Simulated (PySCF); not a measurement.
# Mg: the SCF solver's settings

Aim: find out which solver settings change the answer for Mg.

Computed with PySCF 2.14.0. Level: method and basis as typed in the scripts.

2 further runs of the same task are left out: 2 that didn't finish.

## (1) The atom

Mg: 1 atom, charge 0, spin multiplicity 1.

## (2) The run that the others are compared with

Contents of input.py:

```python
from pyscf import gto, dft

mol = gto.M(
    atom='Mg 0 0 0',
    basis='6-311++g**',
    charge=0,
    spin=0,
    symmetry=True,
    verbose=4,
)
mf = dft.RKS(mol, xc='olyp')
mf.kernel()
mf.dip_moment()
print('orbital energies (hartree):', mf.mo_energy[..., max(0, mol.nelec[1]-3):mol.nelec[0]+3].round(4))
```

Run with:

```sh
> OMP_NUM_THREADS=1 python input.py
```

The log of this run is left out.

It gives: E(SCF) = -200.070011 Eh, 6 cycles.

## (3) Convergence threshold 1e-11 hartree

Variant 1 changes convergence threshold: default → 1e-11 hartree.

input.py: that of step 2 with these lines changed.

```diff
@@ -11,2 +11,3 @@
 mf = dft.RKS(mol, xc='olyp')
+mf.conv_tol = 1e-11
 mf.kernel()
```

Run with:

```sh
> OMP_NUM_THREADS=1 python input.py
```

The log of the run:

```text
PySCF version 2.14.0

[INPUT] verbose = 4
[INPUT] num. atoms = 1
[INPUT] num. electrons = 12
[INPUT] charge = 0
[INPUT] spin (= nelec alpha-beta = 2S) = 0
[INPUT] symmetry True subgroup None
[INPUT] Mole.unit = angstrom
[INPUT] Symbol           X                Y                Z      unit          X                Y                Z       unit  Magmom
[INPUT]  1 Mg     0.000000000000   0.000000000000   0.000000000000 AA    0.000000000000   0.000000000000   0.000000000000 Bohr   0.0

nuclear repulsion = 0
point group symmetry = SO3
symmetry origin: [0. 0. 0.]
symmetry axis x: [1. 0. 0.]
symmetry axis y: [0. 1. 0.]
symmetry axis z: [0. 0. 1.]
num. orbitals of irrep s+0 = 7
num. orbitals of irrep p-1 = 6
num. orbitals of irrep p+0 = 6
num. orbitals of irrep p+1 = 6
num. orbitals of irrep d-2 = 1
num. orbitals of irrep d-1 = 1
num. orbitals of irrep d+0 = 1
num. orbitals of irrep d+1 = 1
num. orbitals of irrep d+2 = 1
number of shells = 14
number of NR pGTOs = 49
number of NR cGTOs = 30
basis = 6-311++g**
ecp = {}

******** <class 'pyscf.dft.rks_symm.SymAdaptedRKS'> ********
method = SymAdaptedRKS
initial guess = minao
damping factor = 0
level_shift factor = 0
DIIS = <class 'pyscf.scf.diis.CDIIS'>
diis_start_cycle = 1
diis_space = 8
diis_damp = 0
SCF conv_tol = 1e-11
SCF conv_tol_grad = None
SCF max_cycles = 50
direct_scf = True
direct_scf_tol = 1e-13
XC library pyscf.dft.libxc version 7.0.0
    S. Lehtola, C. Steigemann, M. J.T. Oliveira, and M. A.L. Marques.,  SoftwareX 7, 1–5 (2018)
XC functionals = olyp
    N. C. Handy and A. J. Cohen.,  Mol. Phys. 99, 403 (2001)
    C. Lee, W. Yang, and R. G. Parr.,  Phys. Rev. B 37, 785 (1988)
    B. Miehlich, A. Savin, H. Stoll, and H. Preuss.,  Chem. Phys. Lett. 157, 200 (1989)
radial grids:
    Treutler-Ahlrichs [JCP 102, 346 (1995); DOI:10.1063/1.469408] (M4) radial grids

becke partition: Becke, JCP 88, 2547 (1988); DOI:10.1063/1.454033
pruning grids: <function nwchem_prune>
grids dens level: 3
symmetrized grids: True
atomic radii adjust function: <function treutler_atomic_radii_adjust>
small_rho_cutoff = 0
Freeze 0 electrons in irreps []
    12 free electrons in irreps s+0 p-1 p+0 p+1 d-2 d-1 d+0 d+1 d+2
Set gradient conv threshold to 3.16228e-06
Initial guess from minao.
tot grids = 18584
init E= -200.058943617674
HOMO (s+0) = -0.160806685668661  LUMO (p-1) = -0.0437705792409533  gap/eV = 3.18471
cycle= 1 E= -200.069875370634  delta_E= -0.0109  |g|= 0.0526  |ddm|= 0.218
HOMO (s+0) = -0.166338045212413  LUMO (p+1) = -0.0472139558642888  gap/eV = 3.24153
cycle= 2 E= -200.069948747627  delta_E= -7.34e-05  |g|= 0.0292  |ddm|= 0.073
HOMO (s+0) = -0.164457885686346  LUMO (p+1) = -0.0461796508166155  gap/eV = 3.21851
cycle= 3 E= -200.070010093814  delta_E= -6.13e-05  |g|= 0.00415  |ddm|= 0.0227
HOMO (s+0) = -0.164388908847997  LUMO (p+1) = -0.0461364530560293  gap/eV = 3.21781
cycle= 4 E= -200.070011141292  delta_E= -1.05e-06  |g|= 0.000165  |ddm|= 0.00136
HOMO (s+0) = -0.164456960868975  LUMO (p+1) = -0.0461779281282326  gap/eV = 3.21854
cycle= 5 E= -200.070011151927  delta_E= -1.06e-08  |g|= 1.11e-06  |ddm|= 0.000616
HOMO (s+0) = -0.164456769393936  LUMO (p+1) = -0.0461780963290641  gap/eV = 3.21853
cycle= 6 E= -200.070011151927  delta_E= -4.26e-13  |g|= 1.43e-07  |ddm|= 1.3e-05
HOMO (s+0) = -0.164456632899189  LUMO (p+0) = -0.0461780132578506  gap/eV = 3.21853
Extra cycle  E= -200.070011151927  delta_E= -3.98e-13  |g|= 1.02e-07  |ddm|= 1.16e-06
converged SCF energy = -200.070011151927
Dipole moment(X, Y, Z, Debye):  0.00000,  0.00000,  0.00000
orbital energies (hartree): [-1.7239 -1.7239 -0.1645 -0.0462 -0.0462 -0.0462]
```

Wall time 0.86 s (1 thread of Arm Neoverse V1, shared host).

Result: E(SCF) = -200.070011 Eh (no change), 6 cycles.

## (4) Second-order solver on

Variant 2 changes second-order solver: off → on.

input.py: that of step 2 with these lines changed.

```diff
@@ -11,2 +11,3 @@
 mf = dft.RKS(mol, xc='olyp')
+mf = mf.newton()
 mf.kernel()
```

Run with:

```sh
> OMP_NUM_THREADS=1 python input.py
```

The log of the run:

```text
[... 35 set-up lines left out, the same as in an earlier log ...]
******** <class 'pyscf.soscf.newton_ah.SecondOrderSymAdaptedRKS'> ********
method = SecondOrderSymAdaptedRKS
[... 7 set-up lines left out, the same as in an earlier log ...]
SCF conv_tol = 1e-09
[... 19 set-up lines left out, the same as in an earlier log ...]
******** <class 'pyscf.dft.rks_symm.SymAdaptedRKS'> Newton solver flags ********
SCF tol = 1e-09
conv_tol_grad = None
max. SCF cycles = 50
[... 2 set-up lines left out, the same as in an earlier log ...]
max_cycle_inner = 12
max_stepsize = 0.05
ah_start_tol = 1e+09
ah_level_shift = 0
ah_conv_tol = 1e-12
ah_lindep = 1e-14
ah_start_cycle = 1
ah_max_cycle = 40
ah_grad_trust_region = 2.5
kf_interval = 4
kf_trust_region = 5
canonicalization = True
Set conv_tol_grad to 3.16228e-05
[... 2 set-up lines left out, the same as in an earlier log ...]
HOMO (s+0) = -0.160806685668661  LUMO (p-1) = -0.0437705792409533  gap/eV = 3.18471
Initial guess E= -200.069875370634  |g|= 0.0526106
macro= 0  E= -200.070011151925  delta_E= -0.000135781  |g|= 0.000472435  2 KF 7 JK
macro= 1  E= -200.070011151924  delta_E= 1.98952e-13  |g|= 1.34608e-06  1 KF 2 JK
Canonicalize SCF orbitals
macro X = 2  E=-200.070011151924  |g|= 1.34608e-06  total 4 KF 12 JK
converged SCF energy = -200.070011151924
Dipole moment(X, Y, Z, Debye):  0.00000,  0.00000,  0.00000
orbital energies (hartree): [-1.7239 -1.7239 -0.1645 -0.0462 -0.0462 -0.0462]
```

It took 1.1 s on 1 thread of Arm Neoverse V1, shared host.

Outcome: E(SCF) = -200.070011 Eh (no change), 2 macro-iterations.

## (5) Comparison

```csv
run,E(SCF) (hartree),from base (eV),cycles,gap (eV)
base,-200.070011,0,6,3.22
convergence threshold 1e-11 hartree,-200.070011,0.0000,6,3.22
second-order solver on,-200.070011,0.0000,2 macro,3.22
```

Wall time on 1 thread of Arm Neoverse V1, shared host, start-up included: base 0.83 s; convergence threshold 1e-11 hartree 0.86 s; second-order solver on 1.1 s.

Distance from each run's final energy (log10 hartree) by cycle:

```csv
run,cycle 1,cycle 2,cycle 3,cycle 5,cycle 8,cycle 12
base,-3.9,-4.2,-6.0,< -11,done,done
convergence threshold 1e-11 hartree,-3.9,-4.2,-6.0,< -11,done,done
```

**Reading.** No change of the SCF energy comes from convergence threshold 1e-11 hartree or second-order solver on.
